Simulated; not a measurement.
# BeAu: one candidate of a structure search, part 2 of 3

Where does this trial cell of BeAu go when cell and atoms are let free?

DFT PBE, scalar-relativistic, plane waves, PAW.

## (3) Rough relaxation on the coarse mesh

Changes to input.yaml since step 2:

```diff
@@ -21 +21,6 @@
   eigenvalues: true
+relax:
+  adjacent_minimum: "off"
+  f_tol: 0.04
+  max_steps: 70
+  cell: { stress_tol: 0.4 }
```

On the command line:

```
$ dft run input.yaml --threads 1 --pin off --max-ram 2560MiB --backend cpu --events-out ev --progress --plain --runs-dir out
```

The log of the run:

```text
Warning: RAYON_NUM_THREADS=1 ignored (pool sized by the plan → 1); use --threads N
Engine: dft, aarch64-unknown-linux-gnu
Pseudopotentials: kind: paw
Pseudopotential: Be, paw, valence charge 2, recommended cutoff 420 eV (normal), Be.paw
Pseudopotential: Au, paw, valence charge 19, recommended cutoff 420 eV (normal), Au.paw
Functional definition: PBE
  parameter kappa = 0.804
  parameter beta = 0.06672455060314922
  exchange = pbe_x(kappa = kappa, mu = beta*pi^2/3)
  correlation = pbe_c(beta = beta)
Crystal: 2 atoms, lattice volume = 22.167 Å³
Basis set: ecut = 420 eV, 411 PW (Γ), exchange–correlation on 48×48×48 points (8 copies of the dense FFT grid, shifted against one another)
Bands: 15, of which v1, the nominal top of the filled ones, is band 11 counted from 1 (10 counted from 0)
Symmetry: 24 space group operations
Space group: F-43m (ITA 216), of the structure as read, at distance tolerance 2.8e-5 Å
k-points: 16 of 216 (time reversal used)
Non-local potential: Be, projectors of the file, l = 0: 2, l = 1: 2, l = 2: 1
Non-local potential: Au, projectors of the file, l = 0: 3, l = 1: 2, l = 2: 2, l = 3: 1
PAW form: soft (Blöchl's): semilocal exchange-correlation on the pseudo side does not see the compensation charge
PAW one-centre angular grid: Be, 110 points (default); XC on 64 Gauss nodes
PAW one-centre angular grid: Au, 590 points (default); XC on 64 Gauss nodes
Initial density: superposition of atomic densities (neutral atoms: chi_scale 0, normalization atom), corrected by the library's trained network
Initial wavefunctions: pseudopotential atomic-orbital guess
Functional: x = pbe(κ = 0.804, μ = 0.2195149727645171), c = pbe(β = 0.06672455060314922)
SCF iter   1: F=—  HF=-13238.875706 eV  |F-HF|=—  |Δ(HF+E_count)|=         —  Δρ=4.81e-3  dr2=5.90e-3  ethr=1.77e-3  ⟨swp⟩=5.2  Hψ=1279  notcnv=0
preconditioner: auto → none  [insulator: Δε(μ)=0.262 eV  Ē_g=14.768 eV  σ=0.100 eV  W_gap=0.71  n_scr=8 (ndim 8)  ℏωp=28.4 eV  f_vac=0.000  D(μ)=1.08/eV (n_scr^D=14)  ε∞_Penn≈4.7]
SCF iter   2: F=—  HF=-13238.875018 eV  |F-HF|=—  |Δ(HF+E_count)|=   6.88e-4  Δρ=2.12e-3  dr2=9.10e-4  ethr=2.81e-5  ⟨swp⟩=1.1  Hψ=378  notcnv=0
SCF iter   3: F=—  HF=-13238.875051 eV  |F-HF|=—  |Δ(HF+E_count)|=   3.24e-5  Δρ=1.18e-3  dr2=3.37e-4  ethr=4.33e-6  ⟨swp⟩=2.0  Hψ=334  notcnv=0
SCF iter   4: F=—  HF=-13238.874952 eV  |F-HF|=—  |Δ(HF+E_count)|=   9.89e-5  Δρ=2.52e-4  dr2=5.55e-6  ethr=1.60e-6  ⟨swp⟩=2.2  Hψ=352  notcnv=0
SCF iter   5: F=—  HF=-13238.874956 eV  |F-HF|=—  |Δ(HF+E_count)|=   4.71e-6  Δρ=8.88e-5  dr2=2.05e-6  ethr=2.64e-8  ⟨swp⟩=2.2  Hψ=355  notcnv=0
SCF iter   6: F=-13238.874956 eV  HF=-13238.874956 eV  |F-HF|=2.32e-8  |Δ(HF+E_count)|=   7.24e-7  Δρ=1.16e-5  dr2=3.18e-8  ethr=4.76e-10  ⟨swp⟩=5.1  Hψ=1056  notcnv=0
SCF 1 converged in 6 iterations: F = -13238.874956 eV  dr2 = 3.18e-8
relax step   1: F+E_penalty+E_count = -13238.87495573 eV  Δ(F+E_penalty+E_count) = +0.000e0 eV  max|allowed force component| = 7.633e-17 eV/Å  Δτ_max = 0.0000 Å  P = +97.741 GPa  Ω = 22.167 Å³  (6 SCF iters, dr2 threshold 1.00e-7 eV, accepted)
Crystal: 2 atoms, lattice volume = 25.569 Å³
Basis set: ecut = 420 eV, 531 PW (Γ), exchange–correlation on 48×48×48 points (8 copies of the dense FFT grid, shifted against one another)
Initial density: handed on by an earlier stage of this run
Initial wavefunctions: those handed on with the density
iter 1 solved again at ethr=7.48e-4 eV; its pass at ethr=3.10e-3 eV (dr2=1.57e-1 eV) is discarded
SCF iter   1: F=—  HF=-13240.436188 eV  |F-HF|=—  |Δ(HF+E_count)|=         —  Δρ=2.25e-2  dr2=1.61e-1  ethr=7.48e-4  ⟨swp⟩=1.0  Hψ=1582  notcnv=0
preconditioner: auto → none  [insulator: Δε(μ)=0.266 eV  Ē_g=13.591 eV  σ=0.100 eV  W_gap=0.72  n_scr=8 (ndim 8)  ℏωp=26.5 eV  f_vac=0.000  D(μ)=1.15/eV (n_scr^D=14)  ε∞_Penn≈4.8]
SCF iter   2: F=—  HF=-13240.388249 eV  |F-HF|=—  |Δ(HF+E_count)|=   4.79e-2  Δρ=1.14e-2  dr2=2.40e-2  ethr=7.48e-4  ⟨swp⟩=2.1  Hψ=408  notcnv=0
SCF iter   3: F=—  HF=-13240.381290 eV  |F-HF|=—  |Δ(HF+E_count)|=   6.96e-3  Δρ=3.48e-3  dr2=2.47e-3  ethr=1.14e-4  ⟨swp⟩=2.9  Hψ=564  notcnv=0  defer=2
SCF iter   4: F=—  HF=-13240.380683 eV  |F-HF|=—  |Δ(HF+E_count)|=   6.07e-4  Δρ=1.20e-3  dr2=2.14e-4  ethr=1.17e-5  ⟨swp⟩=1.8  Hψ=282  notcnv=0  defer=2
SCF iter   5: F=—  HF=-13240.380657 eV  |F-HF|=—  |Δ(HF+E_count)|=   2.58e-5  Δρ=1.95e-4  dr2=5.02e-6  ethr=1.02e-6  ⟨swp⟩=2.6  Hψ=370  notcnv=0  defer=2
SCF iter   6: F=—  HF=-13240.380701 eV  |F-HF|=—  |Δ(HF+E_count)|=   4.43e-5  Δρ=1.65e-5  dr2=3.61e-8  ethr=9.52e-10  ⟨swp⟩=5.4  Hψ=1261  notcnv=0
SCF iter   7: F=-13240.380701 eV  HF=-13240.380701 eV  |F-HF|=1.09e-11  |Δ(HF+E_count)|=  7.26e-10  Δρ=6.59e-7  dr2=6.09e-11  ethr=1.72e-10  ⟨swp⟩=1.9  Hψ=745  notcnv=0
SCF 2 converged in 7 iterations: F = -13240.380701 eV  dr2 = 6.09e-11
relax step   2: F+E_penalty+E_count = -13240.38070135 eV  Δ(F+E_penalty+E_count) = -1.506e0 eV  max|allowed force component| = 4.163e-17 eV/Å  Δτ_max = 0.0000 Å  P = +49.230 GPa  Ω = 25.569 Å³  energy of the carried Pulay correction = -1.480e-3 eV  (7 SCF iters, dr2 threshold 2.00e-7 eV, accepted)
Crystal: 2 atoms, lattice volume = 29.303 Å³
Basis set: ecut = 420 eV, 537 PW (Γ), exchange–correlation on 48×48×48 points (8 copies of the dense FFT grid, shifted against one another)
iter 1 solved again at ethr=8.03e-4 eV; its pass at ethr=3.10e-3 eV (dr2=1.69e-1 eV) is discarded
SCF iter   1: F=—  HF=-13241.214994 eV  |F-HF|=—  |Δ(HF+E_count)|=         —  Δρ=2.07e-2  dr2=1.73e-1  ethr=8.03e-4  ⟨swp⟩=1.0  Hψ=1548  notcnv=0
preconditioner: auto → none  [insulator: Δε(μ)=0.306 eV  Ē_g=12.444 eV  σ=0.100 eV  W_gap=0.83  n_scr=14 (ndim 8)  ℏωp=24.7 eV  f_vac=0.000  D(μ)=1.44/eV (n_scr^D=14)  ε∞_Penn≈5.0]
SCF iter   2: F=—  HF=-13241.169072 eV  |F-HF|=—  |Δ(HF+E_count)|=   4.59e-2  Δρ=1.21e-2  dr2=3.56e-2  ethr=8.03e-4  ⟨swp⟩=2.0  Hψ=414  notcnv=0
SCF iter   3: F=—  HF=-13241.159082 eV  |F-HF|=—  |Δ(HF+E_count)|=   9.99e-3  Δρ=3.44e-3  dr2=2.75e-3  ethr=1.70e-4  ⟨swp⟩=2.9  Hψ=563  notcnv=0  defer=2
SCF iter   4: F=—  HF=-13241.158273 eV  |F-HF|=—  |Δ(HF+E_count)|=   8.10e-4  Δρ=7.62e-4  dr2=7.04e-5  ethr=1.31e-5  ⟨swp⟩=2.7  Hψ=363  notcnv=0  defer=2
SCF iter   5: F=—  HF=-13241.158300 eV  |F-HF|=—  |Δ(HF+E_count)|=   2.77e-5  Δρ=9.28e-5  dr2=1.12e-6  ethr=3.35e-7  ⟨swp⟩=2.4  Hψ=367  notcnv=0  defer=2
SCF iter   6: F=-13241.158301 eV  HF=-13241.158301 eV  |F-HF|=1.88e-9  |Δ(HF+E_count)|=   2.45e-7  Δρ=5.61e-6  dr2=4.88e-9  ethr=9.52e-10  ⟨swp⟩=6.9  Hψ=1242  notcnv=0
SCF 3 converged in 6 iterations: F = -13241.158301 eV  dr2 = 4.88e-9
relax step   3: F+E_penalty+E_count = -13241.15830066 eV  Δ(F+E_penalty+E_count) = -7.776e-1 eV  max|allowed force component| = 3.701e-17 eV/Å  Δτ_max = 0.0000 Å  P = +20.485 GPa  Ω = 29.303 Å³  energy of the carried Pulay correction = -2.880e-3 eV  (6 SCF iters, dr2 threshold 2.00e-7 eV, accepted)
Crystal: 2 atoms, lattice volume = 33.494 Å³
Basis set: ecut = 420 eV, 645 PW (Γ), exchange–correlation on 48×48×48 points (8 copies of the dense FFT grid, shifted against one another)
iter 1 solved again at ethr=8.34e-4 eV; its pass at ethr=3.10e-3 eV (dr2=1.75e-1 eV) is discarded
SCF iter   1: F=—  HF=-13241.488396 eV  |F-HF|=—  |Δ(HF+E_count)|=         —  Δρ=1.91e-2  dr2=1.79e-1  ethr=8.34e-4  ⟨swp⟩=1.0  Hψ=1544  notcnv=0
preconditioner: auto → none  [insulator: Δε(μ)=0.302 eV  Ē_g=11.416 eV  σ=0.100 eV  W_gap=0.77  n_scr=14 (ndim 8)  ℏωp=23.1 eV  f_vac=0.000  D(μ)=1.34/eV (n_scr^D=14)  ε∞_Penn≈5.1]
SCF iter   2: F=—  HF=-13241.444762 eV  |F-HF|=—  |Δ(HF+E_count)|=   4.36e-2  Δρ=1.23e-2  dr2=4.59e-2  ethr=8.34e-4  ⟨swp⟩=2.0  Hψ=414  notcnv=0
SCF iter   3: F=—  HF=-13241.432280 eV  |F-HF|=—  |Δ(HF+E_count)|=   1.25e-2  Δρ=3.38e-3  dr2=2.97e-3  ethr=2.18e-4  ⟨swp⟩=2.7  Hψ=551  notcnv=0  defer=4
SCF iter   4: F=—  HF=-13241.431335 eV  |F-HF|=—  |Δ(HF+E_count)|=   9.45e-4  Δρ=6.42e-4  dr2=5.07e-5  ethr=1.42e-5  ⟨swp⟩=2.6  Hψ=350  notcnv=0  defer=4
SCF iter   5: F=—  HF=-13241.431367 eV  |F-HF|=—  |Δ(HF+E_count)|=   3.21e-5  Δρ=7.58e-5  dr2=1.09e-6  ethr=2.41e-7  ⟨swp⟩=2.3  Hψ=368  notcnv=0  defer=4
SCF iter   6: F=-13241.431368 eV  HF=-13241.431368 eV  |F-HF|=1.38e-9  |Δ(HF+E_count)|=   2.26e-7  Δρ=4.51e-6  dr2=5.41e-9  ethr=9.52e-10  ⟨swp⟩=7.1  Hψ=1241  notcnv=0
SCF 4 converged in 6 iterations: F = -13241.431368 eV  dr2 = 5.41e-9
relax step   4: F+E_penalty+E_count = -13241.43136756 eV  Δ(F+E_penalty+E_count) = -2.731e-1 eV  max|allowed force component| = 3.701e-17 eV/Å  Δτ_max = 0.0000 Å  P = +2.004 GPa  Ω = 33.494 Å³  energy of the carried Pulay correction = -4.233e-3 eV  (6 SCF iters, dr2 threshold 2.00e-7 eV, accepted)
Crystal: 2 atoms, lattice volume = 34.140 Å³
iter 1 solved again at ethr=1.51e-5 eV; its pass at ethr=3.10e-3 eV (dr2=3.17e-3 eV) is discarded
SCF iter   1: F=—  HF=-13241.435818 eV  |F-HF|=—  |Δ(HF+E_count)|=         —  Δρ=2.65e-3  dr2=3.42e-3  ethr=1.51e-5  ⟨swp⟩=1.4  Hψ=1477  notcnv=0
preconditioner: auto → none  [insulator: Δε(μ)=0.333 eV  Ē_g=11.082 eV  σ=0.100 eV  W_gap=0.80  n_scr=14 (ndim 8)  ℏωp=22.9 eV  f_vac=0.000  D(μ)=1.40/eV (n_scr^D=14)  ε∞_Penn≈5.3]
SCF iter   2: F=—  HF=-13241.435031 eV  |F-HF|=—  |Δ(HF+E_count)|=   7.87e-4  Δρ=1.73e-3  dr2=9.30e-4  ethr=1.51e-5  ⟨swp⟩=2.0  Hψ=341  notcnv=0
SCF iter   3: F=—  HF=-13241.434773 eV  |F-HF|=—  |Δ(HF+E_count)|=   2.58e-4  Δρ=4.79e-4  dr2=5.23e-5  ethr=4.43e-6  ⟨swp⟩=2.2  Hψ=355  notcnv=0
SCF iter   4: F=—  HF=-13241.434784 eV  |F-HF|=—  |Δ(HF+E_count)|=   1.14e-5  Δρ=8.72e-5  dr2=8.74e-7  ethr=2.49e-7  ⟨swp⟩=2.6  Hψ=354  notcnv=0
SCF iter   5: F=-13241.434785 eV  HF=-13241.434785 eV  |F-HF|=4.92e-9  |Δ(HF+E_count)|=   1.98e-7  Δρ=7.56e-6  dr2=8.30e-9  ethr=9.52e-10  ⟨swp⟩=5.5  Hψ=1173  notcnv=0
SCF 5 converged in 5 iterations: F = -13241.434785 eV  dr2 = 8.30e-9
relax step   5: F+E_penalty+E_count = -13241.43478465 eV  Δ(F+E_penalty+E_count) = -3.417e-3 eV  max|allowed force component| = 4.163e-17 eV/Å  Δτ_max = 0.0000 Å  P = -0.197 GPa  Ω = 34.140 Å³  energy of the carried Pulay correction = -4.424e-3 eV  (5 SCF iters, dr2 threshold 2.00e-7 eV, accepted)
Basis set: ecut = 420 eV, 645 PW (Γ), exchange–correlation on 50×50×50 points (8 copies of the dense FFT grid, shifted against one another)
Initial wavefunctions: pseudopotential atomic-orbital guess (no wavefunctions were taken with the density)
iter 1 solved again at ethr=6.89e-6 eV; its pass at ethr=3.10e-3 eV (dr2=1.45e-3 eV) is discarded
SCF iter   1: F=—  HF=-13241.455173 eV  |F-HF|=—  |Δ(HF+E_count)|=         —  Δρ=5.92e-3  dr2=1.17e-3  ethr=6.89e-6  ⟨swp⟩=2.1  Hψ=1730  notcnv=0
preconditioner: auto → none  [insulator: Δε(μ)=0.340 eV  Ē_g=11.058 eV  σ=0.100 eV  W_gap=0.81  n_scr=14 (ndim 8)  ℏωp=22.9 eV  f_vac=0.000  D(μ)=1.41/eV (n_scr^D=14)  ε∞_Penn≈5.3]
SCF iter   2: F=—  HF=-13241.481960 eV  |F-HF|=—  |Δ(HF+E_count)|=   2.68e-2  Δρ=2.92e-3  dr2=4.70e-4  ethr=5.56e-6  ⟨swp⟩=2.2  Hψ=407  notcnv=0
SCF iter   3: F=—  HF=-13241.487915 eV  |F-HF|=—  |Δ(HF+E_count)|=   5.95e-3  Δρ=1.66e-3  dr2=8.07e-5  ethr=2.24e-6  ⟨swp⟩=2.1  Hψ=331  notcnv=0
SCF iter   4: F=—  HF=-13241.490487 eV  |F-HF|=—  |Δ(HF+E_count)|=   2.57e-3  Δρ=5.73e-4  dr2=9.89e-6  ethr=3.84e-7  ⟨swp⟩=2.6  Hψ=409  notcnv=0
SCF iter   5: F=—  HF=-13241.490842 eV  |F-HF|=—  |Δ(HF+E_count)|=   3.55e-4  Δρ=1.06e-4  dr2=5.71e-7  ethr=4.71e-8  ⟨swp⟩=2.8  Hψ=402  notcnv=0
SCF iter   6: F=—  HF=-13241.490845 eV  |F-HF|=—  |Δ(HF+E_count)|=   3.21e-6  Δρ=7.95e-6  dr2=3.07e-9  ethr=2.72e-9  ⟨swp⟩=2.1  Hψ=347  notcnv=0
SCF iter   7: F=-13241.490845 eV  HF=-13241.490845 eV  |F-HF|=7.46e-11  |Δ(HF+E_count)|=   6.09e-8  Δρ=5.11e-7  dr2=7.34e-11  ethr=6.10e-12  ⟨swp⟩=4.1  Hψ=742  notcnv=0
SCF 6 converged in 7 iterations: F = -13241.490845 eV  dr2 = 7.34e-11
relax step   6: F+E_penalty+E_count = -13241.49084512 eV  Δ(F+E_penalty+E_count) = -5.606e-2 eV  max|allowed force component| = 3.469e-17 eV/Å  Δτ_max = 0.0000 Å  P = +2.784 GPa  Ω = 34.140 Å³  stress off target by 2.78e0 GPa  SCF on the basis re-selected at this cell (its energy is not comparable with the rows above)  (7 SCF iters)
basis re-selected at this cell: Δ(F+E_penalty+E_count) = -5.606e-2 eV, ΔP = +2.981 GPa vs the last step (what re-selecting the basis moved, of the pressure what is left beyond the Pulay correction that the steps carried, after the strain that the cell walked since its last selection, with what the two solves' SCF thresholds leave and, on support functions, any second-order correction that the steps lacked; it is no measure of the basis error at this ecutwfc). The dense FFT grid was sized anew with the basis: this SCF ran on 25×25×25 points, the steps before it on 24×24×24, so part of this shift can come from that change (see relax.cell in the input reference). This SCF's stress stands 2.78e0 GPa from its target on what of the cell is left free (relax.cell.stress_tol is 4.00e-1 GPa) and its largest allowed force component is 3.47e-17 eV/Å (relax.f_tol is 4.00e-2 eV/Å): not within both, so this SCF does not close the relaxation
Crystal: 2 atoms, lattice volume = 34.985 Å³
Basis set: ecut = 420 eV, 701 PW (Γ), exchange–correlation on 50×50×50 points (8 copies of the dense FFT grid, shifted against one another)
iter 1 solved again at ethr=2.53e-5 eV; its pass at ethr=3.10e-3 eV (dr2=5.31e-3 eV) is discarded
SCF iter   1: F=—  HF=-13241.501727 eV  |F-HF|=—  |Δ(HF+E_count)|=         —  Δρ=3.27e-3  dr2=5.85e-3  ethr=2.53e-5  ⟨swp⟩=1.2  Hψ=1504  notcnv=0
preconditioner: auto → none  [insulator: Δε(μ)=0.332 eV  Ē_g=10.907 eV  σ=0.100 eV  W_gap=0.79  n_scr=14 (ndim 8)  ℏωp=22.6 eV  f_vac=0.000  D(μ)=1.38/eV (n_scr^D=14)  ε∞_Penn≈5.3]
SCF iter   2: F=—  HF=-13241.500490 eV  |F-HF|=—  |Δ(HF+E_count)|=   1.24e-3  Δρ=2.29e-3  dr2=1.81e-3  ethr=2.53e-5  ⟨swp⟩=2.0  Hψ=341  notcnv=0
SCF iter   3: F=—  HF=-13241.500002 eV  |F-HF|=—  |Δ(HF+E_count)|=   4.88e-4  Δρ=5.24e-4  dr2=7.44e-5  ethr=8.60e-6  ⟨swp⟩=2.3  Hψ=361  notcnv=0
SCF iter   4: F=—  HF=-13241.499976 eV  |F-HF|=—  |Δ(HF+E_count)|=   2.51e-5  Δρ=9.05e-5  dr2=1.03e-6  ethr=3.54e-7  ⟨swp⟩=2.6  Hψ=366  notcnv=0
SCF iter   5: F=-13241.499977 eV  HF=-13241.499977 eV  |F-HF|=6.19e-9  |Δ(HF+E_count)|=   3.92e-7  Δρ=6.30e-6  dr2=1.30e-8  ethr=9.52e-10  ⟨swp⟩=5.8  Hψ=1205  notcnv=0
SCF 7 converged in 5 iterations: F = -13241.499977 eV  dr2 = 1.30e-8
relax step   7: F+E_penalty+E_count = -13241.49997687 eV  Δ(F+E_penalty+E_count) = -9.132e-3 eV  max|allowed force component| = 3.701e-17 eV/Å  Δτ_max = 0.0000 Å  P = +0.808 GPa  Ω = 34.985 Å³  energy of the carried Pulay correction = -2.239e-4 eV  (5 SCF iters, dr2 threshold 2.00e-7 eV, accepted)
Crystal: 2 atoms, lattice volume = 35.335 Å³
iter 1 solved again at ethr=3.39e-6 eV; its pass at ethr=3.10e-3 eV (dr2=7.11e-4 eV) is discarded
SCF iter   1: F=—  HF=-13241.501094 eV  |F-HF|=—  |Δ(HF+E_count)|=         —  Δρ=1.32e-3  dr2=9.75e-4  ethr=3.39e-6  ⟨swp⟩=2.2  Hψ=1489  notcnv=0
preconditioner: auto → none  [insulator: Δε(μ)=0.336 eV  Ē_g=10.811 eV  σ=0.100 eV  W_gap=0.79  n_scr=14 (ndim 8)  ℏωp=22.5 eV  f_vac=0.000  D(μ)=1.38/eV (n_scr^D=14)  ε∞_Penn≈5.3]
SCF iter   2: F=—  HF=-13241.500895 eV  |F-HF|=—  |Δ(HF+E_count)|=   1.99e-4  Δρ=9.45e-4  dr2=3.15e-4  ethr=3.39e-6  ⟨swp⟩=2.0  Hψ=342  notcnv=0
SCF iter   3: F=—  HF=-13241.500815 eV  |F-HF|=—  |Δ(HF+E_count)|=   8.03e-5  Δρ=2.14e-4  dr2=1.21e-5  ethr=1.50e-6  ⟨swp⟩=2.2  Hψ=352  notcnv=0
SCF iter   4: F=—  HF=-13241.500819 eV  |F-HF|=—  |Δ(HF+E_count)|=   4.41e-6  Δρ=3.52e-5  dr2=1.56e-7  ethr=9.52e-10  ⟨swp⟩=4.7  Hψ=1358  notcnv=0
SCF iter   5: F=-13241.500819 eV  HF=-13241.500819 eV  |F-HF|=1.87e-10  |Δ(HF+E_count)|=   6.76e-8  Δρ=2.49e-6  dr2=1.62e-9  ethr=7.42e-10  ⟨swp⟩=2.2  Hψ=833  notcnv=0
SCF 8 converged in 5 iterations: F = -13241.500819 eV  dr2 = 1.62e-9
relax step   8: F+E_penalty+E_count = -13241.50081929 eV  Δ(F+E_penalty+E_count) = -8.424e-4 eV  max|allowed force component| = 2.776e-17 eV/Å  Δτ_max = 0.0000 Å  P = +0.065 GPa  Ω = 35.335 Å³  energy of the carried Pulay correction = -3.265e-4 eV  (5 SCF iters, dr2 threshold 2.00e-7 eV, accepted)
iter 1 solved again at ethr=3.55e-7 eV; its pass at ethr=3.10e-3 eV (dr2=7.46e-5 eV) is discarded
SCF iter   1: F=—  HF=-13241.500889 eV  |F-HF|=—  |Δ(HF+E_count)|=         —  Δρ=2.21e-4  dr2=5.50e-7  ethr=3.55e-7  ⟨swp⟩=2.9  Hψ=1931  notcnv=0
preconditioner: auto → none  [insulator: Δε(μ)=0.339 eV  Ē_g=10.794 eV  σ=0.100 eV  W_gap=0.80  n_scr=14 (ndim 8)  ℏωp=22.5 eV  f_vac=0.000  D(μ)=1.39/eV (n_scr^D=14)  ε∞_Penn≈5.4]
SCF iter   2: F=—  HF=-13241.501032 eV  |F-HF|=—  |Δ(HF+E_count)|=   1.42e-4  Δρ=1.10e-4  dr2=1.24e-7  ethr=2.62e-9  ⟨swp⟩=2.4  Hψ=360  notcnv=0
SCF iter   3: F=—  HF=-13241.501074 eV  |F-HF|=—  |Δ(HF+E_count)|=   4.24e-5  Δρ=8.39e-6  dr2=9.85e-9  ethr=5.91e-10  ⟨swp⟩=2.4  Hψ=341  notcnv=0
SCF iter   4: F=—  HF=-13241.501074 eV  |F-HF|=—  |Δ(HF+E_count)|=   1.60e-7  Δρ=3.37e-6  dr2=2.06e-9  ethr=4.69e-11  ⟨swp⟩=2.4  Hψ=366  notcnv=0
SCF iter   5: F=-13241.501074 eV  HF=-13241.501074 eV  |F-HF|=2.35e-9  |Δ(HF+E_count)|=   1.88e-8  Δρ=9.68e-7  dr2=8.37e-11  ethr=6.10e-12  ⟨swp⟩=4.2  Hψ=785  notcnv=0
SCF 9 converged in 5 iterations: F = -13241.501074 eV  dr2 = 8.37e-11
relax step   9: F+E_penalty+E_count = -13241.50107412 eV  Δ(F+E_penalty+E_count) = -2.548e-4 eV  max|allowed force component| = 3.701e-17 eV/Å  Δτ_max = 0.0000 Å  P = +0.052 GPa  Ω = 35.335 Å³  stress off target by 5.19e-2 GPa  SCF on the basis re-selected at this cell (its energy is not comparable with the rows above)  (5 SCF iters)
basis re-selected at this cell: Δ(F+E_penalty+E_count) = -2.548e-4 eV, ΔP = -0.013 GPa vs the last step (what re-selecting the basis moved, of the pressure what is left beyond the Pulay correction that the steps carried, after the strain that the cell walked since its last selection, with what the two solves' SCF thresholds leave and, on support functions, any second-order correction that the steps lacked; it is no measure of the basis error at this ecutwfc). This SCF's stress stands 5.19e-2 GPa from its target on what of the cell is left free (relax.cell.stress_tol is 4.00e-1 GPa) and its largest allowed force component is 3.70e-17 eV/Å (relax.f_tol is 4.00e-2 eV/Å): within both
SCF converged after 5 iterations
Free energy (F): -13241.501074 eV
Harris-Foulkes:  -13241.501074 eV  (|F-HF|=2.35e-9)
Internal energy: -13241.494122 eV  (E = F + TS)
E sigma→0 (E₀):  -13241.497598 eV
Entropy (-TS):   -0.006952 eV (-3.476 meV/atom)
Fermi energy:    10.455630 eV
--- Per-component energies (eV) ---
  E_band       = -394.877936
  E_kinetic    = 622.761421
  E_local      = -2625.139617  (includes V_loc(G=0)·N_el)
  E_nonlocal   = 75.986818
  E_hartree    = 1094.345962
  E_xc         = -246.964785
  E_vxc        = -294.875892  (∫ρ·V_xc dr)
  E_paw        = -9765.185505  (= ΣΔE_a)
  E_vpaw       = -362.303529  (= ΣTr[D̂ρ^β])
  E_aug_tail   = 0.001447  (compensation charges beyond the density's cutoff)
  E_ewald      = -2397.299863
  E_smearing   = -0.006952  (= −TS)
  E_closure    = 0.000000  (closes the sum)
  Σ components = -13241.501074   (vs F -13241.501074, Δ=0.00e0)
--- Forces (eV/Å), atoms counted from 1 ---
  atom   1  Be     0.00000000     0.00000000    -0.00000000
  atom   2  Au    -0.00000000     0.00000000    -0.00000000
  max |Σ_I F_I| component: 2.59e-16 eV/Å
--- Stress (GPa, compression-positive) ---
        0.051899       0.000000       0.000000
        0.000000       0.051899       0.000000
        0.000000       0.000000       0.051899
  P = ⅓ Tr σ = 0.0519 GPa (0.519 kbar)
--- Band table (eV; the first three rows and the last of 16) ---
  k-point 0: bands = ["-95.5836", "-46.9900", "-46.9900", "-46.9900", "2.3996", "5.1075", "5.1075", "5.1075", "6.2162", "6.2162", "18.4231", "18.4231", "18.4231", "20.4601", "20.4601"]
  k-point 1: bands = ["-95.5836", "-46.9922", "-46.9904", "-46.9904", "2.8509", "5.1153", "5.2195", "5.2195", "6.1988", "6.1988", "15.4096", "17.4944", "17.4944", "20.4126", "21.1832"]
  k-point 2: bands = ["-95.5835", "-46.9966", "-46.9913", "-46.9913", "3.8092", "5.3463", "5.3463", "5.5819", "6.3091", "6.3091", "11.2641", "16.2008", "16.2008", "19.9790", "21.9702"]
  k-point 15: bands = ["-95.5834", "-46.9972", "-46.9950", "-46.9939", "4.8005", "5.0181", "5.8054", "6.1770", "6.3859", "8.2496", "10.0841", "11.7123", "12.3115", "20.3324", "20.4504"]
--- Relaxed structure (7 steps of the walk, 7 accepted, 2 SCFs on fresh bases) ---
  F+E_penalty+E_count = -13241.50107412 eV   max|allowed force component| = 3.701e-17 eV/Å   (the final SCF, on the basis selected at the relaxed cell)
  cell:  # Å, volume = 35.3348 Å³
    - [-1.8436594951112143e-33, 2.6044988455431284, 2.6044988455431284]
    - [2.6044988455431284, -5.906296452241599e-34, 2.6044988455431284]
    - [2.6044988455431284, 2.6044988455431284, 1.1927495838020176e-33]
  atoms:
    - { symbol: Be, position: [0.25, 0.25, 0.25] }
    - { symbol: Au, position: [-2.6229109252747063e-34, 1.48916555105648e-34, 1.9660584465609723e-34] }
```

Run time: 6.7 s. Hardware: 1 thread of Arm Neoverse V2, shared host; peak memory 0.28 GiB.

The steps of the relaxation:

| step | energy from step 1 (eV/cell) | largest force component (eV/Å) | pressure (GPa) | volume (Å³) |
| --- | --- | --- | --- | --- |
| 1 | 0.0000 | 0.0000 | 97.74 | 22.17 |
| 2 | -1.5057 | 0.0000 | 49.23 | 25.57 |
| 3 | -2.2833 | 0.0000 | 20.49 | 29.30 |
| 4 | -2.5564 | 0.0000 | 2.00 | 33.49 |
| 5 | -2.5598 | 0.0000 | -0.20 | 34.14 |
| 6 | -2.6159 | 0.0000 | 2.78 | 34.14 |
| 7 | -2.6250 | 0.0000 | 0.81 | 34.99 |
| 8 | -2.6259 | 0.0000 | 0.06 | 35.33 |
| 9 | -2.6261 | 0.0000 | 0.05 | 35.33 |

Step 1 is the start. Steps 6, 9 each repeat the geometry before them on a plane-wave basis chosen anew, so the energy can jump there without any move.

Lengths and angles in the start's conventional setting:

|  | before | after | change |
| --- | --- | --- | --- |
| a (Å) | 4.459 | 5.209 | +16.8 % |
| b (Å) | 4.459 | 5.209 | +16.8 % |
| c (Å) | 4.459 | 5.209 | +16.8 % |
| volume (Å³/atom) | 11.08 | 17.67 | +59.4 % |
| shortest distance (Å) | 1.931 | 2.256 | +16.8 % |
| space group (0.01 Å) | F-43m | F-43m | same |

The run keeps the 24 symmetry operations of the start, so it could not have lowered the symmetry.

(Part 2 of 3 ends here.)
